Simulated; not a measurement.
# CuSn3: a test of stability by relaxation, part 2 of 3

Aim: for CuSn3, relax the cell, disturb the structure and relax it again and break the symmetry and see whether a relaxation comes back.

DFT PBE, scalar-relativistic, plane waves, PAW.

## (4) Zero of the scan

Contents of input.yaml:

```yaml
crystal:
  lattice:
    - [-2.3123432233, 2.3123432233, 4.4720847474]
    - [2.3123432233, -2.3123432233, 4.4720847474]
    - [2.3123432233, 2.3123432233, -4.4720847474]
  atoms:
    - { symbol: Cu, position: [0.0, 0.0, 0.0] }
    - { symbol: Sn, position: [0.75, 0.25, 0.5] }
    - { symbol: Sn, position: [0.25, 0.75, 0.5] }
    - { symbol: Sn, position: [0.5, 0.5, 0.0] }
basis:
  ecutwfc: 420
kpoints:
  mp_grid: { grid: [10, 10, 10] }
hamiltonian:
  xc: pbe
scf:
  occupations: { method: gaussian, width: 0.15 }
output:
  forces: true
  stress: true
  eigenvalues: true
```

On the command line:

```
> dft run input.yaml --threads 2 --pin off --max-ram 5120MiB --backend cpu --events-out ev --progress --plain --runs-dir out
```

The log of the run:

```text
Warning: RAYON_NUM_THREADS=2 ignored (pool sized by the plan → 2); use --threads N
Engine: dft, x86_64-unknown-linux-gnu
Pseudopotentials: kind: paw
Pseudopotential: Cu, paw, valence charge 19, recommended cutoff 420 eV (normal), Cu.paw
Pseudopotential: Sn, paw, valence charge 14, recommended cutoff 420 eV (normal), Sn.paw
Functional definition: PBE
  parameter kappa = 0.804
  parameter beta = 0.06672455060314922
  exchange = pbe_x(kappa = kappa, mu = beta*pi^2/3)
  correlation = pbe_c(beta = beta)
Crystal: 4 atoms, lattice volume = 95.648 Å³
Basis set: ecut = 420 eV, 1895 PW (Γ), exchange–correlation on 80×80×80 points (8 copies of the dense FFT grid, shifted against one another)
Bands: 37, of which v1, the nominal top of the filled ones, is band 31 counted from 1 (30 counted from 0)
Symmetry: 16 space group operations
Space group: I4/mmm (ITA 139), of the structure as read, at distance tolerance 4.6e-5 Å
k-points: 102 of 1000
Non-local potential: Cu, projectors of the file, l = 0: 3, l = 1: 2, l = 2: 3, l = 3: 1
Non-local potential: Sn, projectors of the file, l = 0: 2, l = 1: 2, l = 2: 2, l = 3: 2
PAW form: soft (Blöchl's): semilocal exchange-correlation on the pseudo side does not see the compensation charge
PAW one-centre angular grid: Cu, 590 points (default); XC on 64 Gauss nodes
PAW one-centre angular grid: Sn, 590 points (default); XC on 64 Gauss nodes
Initial density: superposition of atomic densities (neutral atoms: chi_scale 0, normalization atom), corrected by the library's trained network
Initial wavefunctions: pseudopotential atomic-orbital guess
Functional: x = pbe(κ = 0.804, μ = 0.2195149727645171), c = pbe(β = 0.06672455060314922)
SCF iter   1: F=—  HF=-24696.897477 eV  |F-HF|=—  |Δ(HF+E_count)|=         —  Δρ=2.52e-3  dr2=6.99e-3  ethr=1.77e-3  ⟨swp⟩=6.5  Hψ=15253  notcnv=0  defer=1
preconditioner: auto → Kerker (q_TF=auto, 2.531 Å⁻¹)  [metal: Δε(μ)=0.020 eV  Ē_g=16.790 eV  σ=0.150 eV  W_gap=0.08  n_scr=30 (ndim 8)  ℏωp=27.6 eV  f_vac=0.000  D(μ)=1.96/eV (n_scr^D=14)]
SCF iter   2: F=—  HF=-24696.896950 eV  |F-HF|=—  |Δ(HF+E_count)|=   5.27e-4  Δρ=6.80e-4  dr2=1.33e-3  ethr=1.15e-5  ⟨swp⟩=2.0  Hψ=5447  notcnv=0  defer=1
SCF iter   3: F=—  HF=-24696.896688 eV  |F-HF|=—  |Δ(HF+E_count)|=   2.62e-4  Δρ=6.04e-4  dr2=8.12e-4  ethr=2.19e-6  ⟨swp⟩=2.0  Hψ=4287  notcnv=0  defer=1
SCF iter   4: F=—  HF=-24696.896518 eV  |F-HF|=—  |Δ(HF+E_count)|=   1.70e-4  Δρ=1.24e-4  dr2=3.70e-5  ethr=1.33e-6  ⟨swp⟩=2.0  Hψ=4534  notcnv=0  defer=1
SCF iter   5: F=—  HF=-24696.896510 eV  |F-HF|=—  |Δ(HF+E_count)|=   7.34e-6  Δρ=8.25e-5  dr2=6.23e-6  ethr=6.07e-8  ⟨swp⟩=2.0  Hψ=4795  notcnv=0  defer=1
SCF iter   6: F=—  HF=-24696.896509 eV  |F-HF|=—  |Δ(HF+E_count)|=   1.16e-6  Δρ=2.10e-5  dr2=6.14e-7  ethr=1.02e-8  ⟨swp⟩=3.0  Hψ=6809  notcnv=0  defer=1
SCF iter   7: F=—  HF=-24696.896509 eV  |F-HF|=—  |Δ(HF+E_count)|=   8.94e-8  Δρ=1.39e-5  dr2=1.20e-7  ethr=1.64e-10  ⟨swp⟩=9.0  Hψ=17069  notcnv=0
SCF iter   8: F=-24696.896509 eV  HF=-24696.896509 eV  |F-HF|=7.02e-9  |Δ(HF+E_count)|=   9.28e-9  Δρ=2.43e-6  dr2=6.01e-9  ethr=1.64e-10  ⟨swp⟩=4.1  Hψ=11298  notcnv=0
SCF 1 converged in 8 iterations: F = -24696.896509 eV  dr2 = 6.01e-9
SCF converged after 8 iterations
Free energy (F): -24696.896509 eV
Harris-Foulkes:  -24696.896509 eV  (|F-HF|=7.02e-9)
Internal energy: -24696.874291 eV  (E = F + TS)
E sigma→0 (E₀):  -24696.885400 eV
Entropy (-TS):   -0.022218 eV (-5.554 meV/atom)
Fermi energy:    11.365848 eV
--- Per-component energies (eV) ---
  E_band       = -681.654615
  E_kinetic    = 857.573579
  E_local      = -7609.033837  (includes V_loc(G=0)·N_el)
  E_nonlocal   = 300.593022
  E_hartree    = 3848.499203
  E_xc         = -1236.183329
  E_vxc        = -401.737765  (∫ρ·V_xc dr)
  E_paw        = -14075.826635  (= ΣΔE_a)
  E_vpaw       = -1526.044662  (= ΣTr[D̂ρ^β])
  E_aug_tail   = 0.000285  (compensation charges beyond the density's cutoff)
  E_ewald      = -6782.496579
  E_smearing   = -0.022218  (= −TS)
  E_closure    = 0.000000  (closes the sum)
  Σ components = -24696.896509   (vs F -24696.896509, Δ=0.00e0)
--- Forces (eV/Å), atoms counted from 1 ---
  atom   1  Cu    -0.00000000     0.00000000     0.00000000
  atom   2  Sn     0.00000000     0.00000000    -0.00000000
  atom   3  Sn    -0.00000000     0.00000000     0.00000000
  atom   4  Sn     0.00000000     0.00000000     0.00000000
  max |Σ_I F_I| component: 7.41e-29 eV/Å
--- Stress (GPa, compression-positive) ---
       -0.011758       0.000000       0.000000
        0.000000      -0.011758      -0.000000
        0.000000       0.000000       0.217713
  P = ⅓ Tr σ = 0.0647 GPa (0.647 kbar)
--- Band table (eV; the first three rows and the last of 102) ---
  k-point 0: bands = ["-100.8934", "-58.2873", "-58.2873", "-58.2867", "-10.3640", "-10.2915", "-10.2789", "-10.2789", "-10.2718", "-10.2277", "-10.2277", "-10.2142", "-10.1600", "-10.1499", "-10.1352", "-10.1147", "-10.0841", "-10.0841", "-10.0592", "0.2764", "7.0519", "7.2731", "8.3179", "8.3447", "8.3447", "8.5318", "8.8960", "9.2455", "10.3850", "10.3850", "10.8561", "10.8561", "11.7558", "12.2030", "12.3717", "14.7470", "14.7470"]
  k-point 1: bands = ["-100.8934", "-58.2873", "-58.2873", "-58.2867", "-10.3514", "-10.2910", "-10.2849", "-10.2755", "-10.2521", "-10.2398", "-10.2319", "-10.1961", "-10.1582", "-10.1494", "-10.1412", "-10.1186", "-10.0925", "-10.0911", "-10.0674", "0.4181", "6.5879", "6.9686", "7.9602", "8.4583", "8.7911", "8.7929", "8.7932", "9.1021", "9.8668", "10.2179", "10.6120", "10.9406", "12.5030", "13.0672", "13.2062", "13.5500", "14.9948"]
  k-point 2: bands = ["-100.8934", "-58.2873", "-58.2873", "-58.2867", "-10.3254", "-10.2975", "-10.2664", "-10.2631", "-10.2497", "-10.2398", "-10.2279", "-10.1757", "-10.1665", "-10.1543", "-10.1476", "-10.1236", "-10.1187", "-10.1078", "-10.0756", "0.8420", "5.7059", "6.5845", "7.5717", "8.2113", "8.5998", "9.0511", "9.0626", "9.2183", "9.4364", "9.5115", "10.4613", "11.2977", "12.4818", "14.3808", "14.5423", "14.7930", "15.8148"]
  k-point 101: bands = ["-100.8934", "-58.2873", "-58.2873", "-58.2867", "-10.3529", "-10.3529", "-10.3502", "-10.3249", "-10.2538", "-10.2422", "-10.1738", "-10.1653", "-10.1653", "-10.1377", "-10.1375", "-10.0816", "-10.0669", "-10.0669", "-10.0592", "1.7486", "2.7443", "6.5096", "8.0707", "8.0707", "8.7759", "8.8604", "8.8604", "8.9013", "9.2587", "9.8279", "14.2153", "14.6246", "14.7777", "14.7777", "15.9532", "15.9532", "16.7473"]
```

Wall time 12 s (2 threads of Oxide Virtual Turin-like (Zen 5), shared host); peak memory 0.6 GiB.

Reference values: F = -24696.8965 eV; pressure 0.06 GPa; largest force 0.000 eV/Å; gap on the mesh none (metal).

## (5) The disturbance

All atoms moved at random, sigma 0.4 Å a component, cell strained at random, sigma 0.03. Displacements in the unstrained cell, with the mean shift removed:

```csv
atom,ux (Å),uy (Å),uz (Å)
Cu1,0.158,0.285,-0.181
Sn2,0.140,-0.087,0.436
Sn3,0.163,0.326,-0.507
Sn4,-0.461,-0.524,0.253
```

Strain (xx, yy, zz, yz, xz, xy; engineering shear): (0.0478, 0.0066, -0.0211, 0.0339, 0.0452, 0.0135).

## (6) The disturbed cell, one point

Contents of input.yaml:

```yaml
crystal:
  lattice:
    - [-2.3061428503, 2.3879019049, 4.3644368348]
    - [2.508393557, -2.2362089992, 4.3905783315]
    - [2.3372747635, 2.2673409124, -4.2860022607]
  atoms:
    - { symbol: Cu, position: [0.041317978, 0.0138134857, 0.0957135428] }
    - { symbol: Sn, position: [0.779962927, 0.3290877013, 0.5115217142] }
    - { symbol: Sn, position: [0.2638642895, 0.7286217746, 0.6059475877] }
    - { symbol: Sn, position: [0.4148548055, 0.4284770384, -0.2131828446] }
basis:
  ecutwfc: 420
kpoints:
  mp_grid: { grid: [10, 10, 10] }
hamiltonian:
  xc: pbe
scf:
  occupations: { method: gaussian, width: 0.15 }
output:
  forces: true
  stress: true
  eigenvalues: true
```

On the command line:

```
> dft run input.yaml --threads 2 --pin off --max-ram 5120MiB --backend cpu --events-out ev --progress --plain --runs-dir out
```

The log of the run (excerpt; [...] marks lines left out):

```text
Warning: RAYON_NUM_THREADS=2 ignored (pool sized by the plan → 2); use --threads N
[...]
[... 4 set-up lines as earlier in the session ...]
[...]
Crystal: 4 atoms, lattice volume = 98.665 Å³
[...]
--- Forces (eV/Å), atoms counted from 1 ---
  atom   1  Cu    -1.42711166    -1.00242078    -0.43683199
  atom   2  Sn    -0.19126063    -0.45153971    -0.08330420
  atom   3  Sn     4.85998880    -9.65262805     9.59736528
  atom   4  Sn    -3.24161709    11.10661794    -9.07723633
[...]
--- Stress (GPa, compression-positive) ---
        7.148319      -9.783001       8.936811
       -9.783000      24.483886     -17.148885
        8.936811     -17.148887      24.707063
  P = ⅓ Tr σ = 18.7798 GPa (187.798 kbar)
--- Band table (eV; the first three rows and the last of 504) ---
[...]
```

Run time: 78 s. Hardware: 2 threads of Oxide Virtual Turin-like (Zen 5), shared host; peak memory 1.4 GiB.

(Continued in part 3 of 3.)
